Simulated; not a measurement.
**WC: response to strain**

WC is deformed so: equal xx and yy strain of +3 %. What stress and forces result, by LAPW, PAW and all-electron datasets made for the crystal?

Computed with an electronic-structure code (DFT PBE, scalar-relativistic, unless a step's input says otherwise).

### Step 1. Starting point

Symmetry: P-6m2, No. 187, hexagonal system. Conventional cell: a = 2.901 Å, b = 2.901 Å, c = 2.829 Å, α = 90.00°, β = 90.00°, γ = 120.00°. Around W (site symmetry -6m2) lie 6 C at 2.19 Å. Around C (site symmetry -6m2) lie 6 W at 2.19 Å.

Structure file:

```cif
data_structure
_symmetry_space_group_name_H-M 'P-6m2'
_symmetry_Int_Tables_number 187
_cell_length_a 2.9005
_cell_length_b 2.9005
_cell_length_c 2.8290
_cell_angle_alpha 90.000
_cell_angle_beta 90.000
_cell_angle_gamma 120.000
_cell_volume 20.61
loop_
_atom_site_label
_atom_site_type_symbol
_atom_site_symmetry_multiplicity
_atom_site_Wyckoff_symbol
_atom_site_fract_x
_atom_site_fract_y
_atom_site_fract_z
_atom_site_occupancy
W1 W 1 a 0.00000 0.00000 0.00000 1
C1 C 1 f 0.66667 0.33333 0.50000 1
```

The file gives the conventional cell by its symmetry; the runs use the cell typed in the input.

Atoms are numbered in the order of the input: W1, C2.

### Step 2. After the deformation

Space group P-6m2 before, P-6m2 after.

### Step 3. LAPW, all electrons

The input, input.yaml:

```yaml
crystal:
  lattice:
    - [2.9875164791, 0.0, 0.0]
    - [-1.4937582395, 2.5872651651, 0.0]
    - [0.0, 0.0, 2.829]
  atoms:
    - { symbol: W, position: [0.0, 0.0, 0.0] }
    - { symbol: C, position: [0.6666666667, 0.3333333333, 0.5] }
kpoints:
  mp_grid: { grid: [13, 13, 12] }
  band_path:
    path:
      - [0.0, 0.0, 0.0]
      - [0.5, 0.0, 0.0]
      - [0.3333333333, 0.3333333333, 0.0]
      - [0.0, 0.0, 0.0]
      - [0.0, 0.0, 0.5]
      - [0.5, 0.0, 0.5]
      - [0.3333333333, 0.3333333333, 0.5]
      - [0.0, 0.0, 0.5]
      - [0.5, 0.0, 0.5]
    npoints: 5
scf:
  occupations: { method: fermi_dirac, width: 0.05 }
hamiltonian:
  xc: pbe
  pseudopotentials: { kind: all_electron, lapw: { basis_error: 0.001 } }
output:
  forces: true
  stress: true
  eigenvalues: true
```

Started as:

```sh
> dft run input.yaml --threads 1 --pin off --max-ram 3072MiB --backend cpu --events-out ev --progress --plain --runs-dir out
```

Output, cut to the lines that bear on the results:

```text
LAPW: plane waves up to 9.215 Å⁻¹, error target 1.0e-3 eV per atom; small_component_spin mean_spin; C in spheres of 0.922 Å, 6 of its electrons in bands, Dirac shells []; W in spheres of 1.308 Å, 44 of its electrons in bands, Dirac shells []
[...]
Pseudopotentials: kind: all_electron
Pseudopotential: W, LAPW, valence charge 44, Koelling and Harmon's equation, gaussian nucleus
Pseudopotential: C, LAPW, valence charge 6, Koelling and Harmon's equation, gaussian nucleus
Functional definition: PBE
[...]
Crystal: 2 atoms, lattice volume = 21.867 Å³
Basis set: ecut = 323.5523965963828 eV, 291 PW (Γ), exchange–correlation at level 2
Bands: 30, of which v1, the nominal top of the filled ones, is band 25 counted from 1 (24 counted from 0)
Symmetry: 12 space group operations
Space group: P-6m2 (ITA 187), of the structure as read, at distance tolerance 2.8e-5 Å
k-points: 147 of 2028 (time reversal used)
[...]
SCF iter   1: F=—  HF=-440240.861395 eV  |F-HF|=—  |Δ(HF+E_count)|=         —  Δρ=1.22e-1  dr2=4.07e0  ethr=8.14e-3  ⟨swp⟩=2.0  Hψ=27292  notcnv=0
[...]
the basis was enlarged: its passes take 877.6 KiB over the memory plan, 1 of 1 planned eigensolver slots
[...]
SCF iter   8: F=-440239.323843 eV  HF=-440239.323843 eV  |F-HF|=3.49e-10  |Δ(HF+E_count)|=   1.82e-8  Δρ=4.31e-6  dr2=1.94e-9  ethr=1.99e-10  ⟨swp⟩=2.5  Hψ=13088  notcnv=0
[...]
NSCF: frozen V_eff on 41 k-points
SCF converged after 8 iterations
Free energy (F): -440239.323843 eV
[...]
E sigma→0 (E₀):  -440239.322404 eV
Entropy (-TS):   -0.002878 eV (-1.439 meV/atom)
Fermi energy:    24.208886 eV
[...]
--- Forces (eV/Å), atoms counted from 1 ---
  atom   1  W      0.00000000    -0.00000000     0.00000000
  atom   2  C      0.00000000     0.00000000     0.00000000
[...]
--- Stress (GPa, compression-positive) ---
      -17.674729       0.000000      -0.000000
        0.000000     -17.674729      -0.000000
       -0.000000      -0.000000      -1.167529
  P = ⅓ Tr σ = -12.1723 GPa (-121.723 kbar)
--- Band table (eV; the first three rows and the last of 147) ---
[...]
```

It took 42 s on 1 thread of Intel Xeon Platinum 8488C (Sapphire Rapids), shared host; peak memory 0.51 GiB.

In short: pressure -12.17 GPa; no gap.

### Step 4. Frozen-core PAW

The input, input.yaml:

```yaml
crystal:
  lattice:
    - [2.9875164791, 0.0, 0.0]
    - [-1.4937582395, 2.5872651651, 0.0]
    - [0.0, 0.0, 2.829]
  atoms:
    - { symbol: W, position: [0.0, 0.0, 0.0] }
    - { symbol: C, position: [0.6666666667, 0.3333333333, 0.5] }
kpoints:
  mp_grid: { grid: [13, 13, 12] }
scf:
  occupations: { method: fermi_dirac, width: 0.05 }
hamiltonian:
  xc: pbe
  pseudopotentials: { kind: paw }
output:
  forces: true
  stress: true
  eigenvalues: true
  efg: { contact_densities: true }
```

Started as:

```sh
> dft run input.yaml --threads 1 --pin off --max-ram 3072MiB --backend cpu --events-out ev --progress --plain --runs-dir out
```

Output, cut to the lines that bear on the results:

```text
W: output.efg is read without spin–orbit coupling, which moves field gradients at and beside such atoms by some per cent and up to a factor of two; PAW files take it under magnetization.noncollinear and magnetization.spin_orbit
[...]
Pseudopotentials: kind: paw
Pseudopotential: W, paw, valence charge 14, recommended cutoff 420 eV (normal)
Pseudopotential: C, paw, valence charge 4, recommended cutoff 420 eV (normal)
[... 1 set-up line as earlier in the session ...]
[...]
Crystal: 2 atoms, lattice volume = 21.867 Å³
Basis set: ecut = 420 eV, 405 PW (Γ), exchange–correlation on 40×40×40 points (8 copies of the dense FFT grid, shifted against one another)
Bands: 13, of which v1, the nominal top of the filled ones, is band 9 counted from 1 (8 counted from 0)
[... 2 set-up lines as earlier in the session ...]
[...]
--- Forces (eV/Å), atoms counted from 1 ---
  atom   1  W      0.00000000     0.00000000     0.00000000
  atom   2  C      0.00000000     0.00000000     0.00000000
[...]
--- Stress (GPa, compression-positive) ---
      -17.802810       0.000000      -0.000000
        0.000000     -17.802810      -0.000000
       -0.000000      -0.000000      -1.326455
  P = ⅓ Tr σ = -12.3107 GPa (-123.107 kbar)
--- PAW observables at the nuclei: V_zz in 10²¹ V/m², potentials from the cell's mean, atoms counted from 1 ---
  atom   1  W  V_zz =   -17.739226   η = 0.0000   by run symmetry: allowed
            electrostatic potential = -14816.531950 V   contact ρ = 8822013.996550 e/Å³
  atom   2  C  V_zz =    -0.065405   η = 0.0000   by run symmetry: allowed
            electrostatic potential = -430.291138 V   contact ρ = 868.216587 e/Å³
--- Band table (eV; the first three rows and the last of 147) ---
  k-point 0: bands = ["-54.6544", "-18.6234", "-18.6234", "-18.6087", "5.3165", "15.3799", "16.0483", "16.0483", "19.7518", "22.4434", "22.4434", "24.8232", "24.8232"]
[...]
```

Wall time 4 s (1 thread of Intel Xeon Platinum 8488C (Sapphire Rapids), shared host); peak memory 0.45 GiB.

Read from it: pressure -12.31 GPa; no gap; Vzz W1 -17.74 (η = 0.00), C2 -0.07 (η = 0.00) (10²¹ V/m²).

### Step 5. All-electron PAW on datasets made for the crystal

input.yaml, as its differences from that of step 4:

```diff
@@ -14,3 +14,3 @@
   xc: pbe
-  pseudopotentials: { kind: paw }
+  pseudopotentials: { kind: all_electron, datasets: crystal }
 output:
```

Started as:

```sh
> dft run input.yaml --threads 1 --pin off --max-ram 3072MiB --backend cpu --events-out ev --progress --plain --runs-dir out
```

Output, cut to the lines that bear on the results:

```text
[...]
band count auto-derived: 15 (N_el = 18.0; filled up to band 9; 13 by the electrons, moments and atoms)
W: output.efg is read without spin–orbit coupling, which moves field gradients at and beside such atoms by some per cent and up to a factor of two; PAW files take it under magnetization.noncollinear and magnetization.spin_orbit
[...]
[... 1 set-up line as earlier in the session ...]
Pseudopotential: W, paw, valence charge 28, recommended cutoff 320 eV (normal), Koelling and Harmon's equation, gaussian nucleus
Pseudopotential: C, paw, valence charge 4, recommended cutoff 320 eV (normal), Koelling and Harmon's equation, gaussian nucleus
[... 1 set-up line as earlier in the session ...]
[...]
Crystal: 2 atoms, lattice volume = 21.867 Å³
Basis set: ecut = 320 eV, 279 PW (Γ), exchange–correlation on 36×36×36 points (8 copies of the dense FFT grid, shifted against one another)
[...]
  atom   1  W      0.00000000    -0.00000000     0.00000000
  atom   2  C      0.00000000     0.00000000     0.00000000
[...]
--- Stress (GPa, compression-positive) ---
      -17.676642       0.000000      -0.000000
        0.000000     -17.676642      -0.000000
       -0.000000      -0.000000      -1.171400
  P = ⅓ Tr σ = -12.1749 GPa (-121.749 kbar)
  It holds what live shells' own plane waves past their cutoff add
--- PAW observables at the nuclei: V_zz in 10²¹ V/m², potentials from the cell's mean, atoms counted from 1 ---
  atom   1  W  V_zz =   -17.137611   η = 0.0000   by run symmetry: allowed
            electrostatic potential = -14816.503166 V   contact ρ = 8817676.034245 e/Å³
  atom   2  C  V_zz =    -0.078800   η = 0.0000   by run symmetry: allowed
            electrostatic potential = -430.342142 V   contact ρ = 868.363659 e/Å³
--- Band table (eV; the first three rows and the last of 147) ---
  k-point 0: bands = ["-49.8260", "-13.8039", "-13.8039", "-13.7891", "10.1380", "20.2026", "20.8717", "20.8717", "24.5732", "27.2699", "27.2699", "29.6435", "29.6435"]
[...]
```

Wall time 32 s (1 thread of Intel Xeon Platinum 8488C (Sapphire Rapids), shared host); peak memory 0.92 GiB.

This run gives: pressure -12.17 GPa; no gap; Vzz W1 -17.14 (η = 0.00), C2 -0.08 (η = 0.00) (10²¹ V/m²).

### Step 6. Stress and forces compared

Stress (GPa, compression positive):

| method | xx | yy | zz | yz | xz | xy |
| --- | --- | --- | --- | --- | --- | --- |
| LAPW | -17.67 | -17.67 | -1.17 | 0.00 | 0.00 | 0.00 |
| PAW | -17.80 | -17.80 | -1.33 | 0.00 | 0.00 | 0.00 |
| crystal datasets | -17.68 | -17.68 | -1.17 | 0.00 | 0.00 | 0.00 |

```
          method  pressure (GPa)  Vzz W1 (10²¹ V/m²)  Vzz C2 (10²¹ V/m²)  SCF cycles, all passes
            LAPW          -12.17                   –                   –                       8
             PAW          -12.31              -17.74               -0.07                       6
crystal datasets          -12.17              -17.14               -0.08                      10
```

### Step 7. Summary of results

| quantity | value |
| --- | --- |
| pressure | LAPW -12.17, PAW -12.31, crystal datasets -12.17 GPa |
| largest shear or deviatoric stress (LAPW) | 11.00 GPa |

In words: The largest part of the stress beyond the pressure is 11.00 GPa in size, in the zz component; the atoms are carried along and not relaxed. No run of the undeformed cell stands beside it, so the pressure holds what the given cell had before the change. PAW: stress within 0.16 GPa of LAPW. Crystal datasets: stress within 0.01 GPa of LAPW. Spin-orbit coupling is left out, though the cell holds W; in elements this heavy it can shift bands and gaps by tenths of an eV.
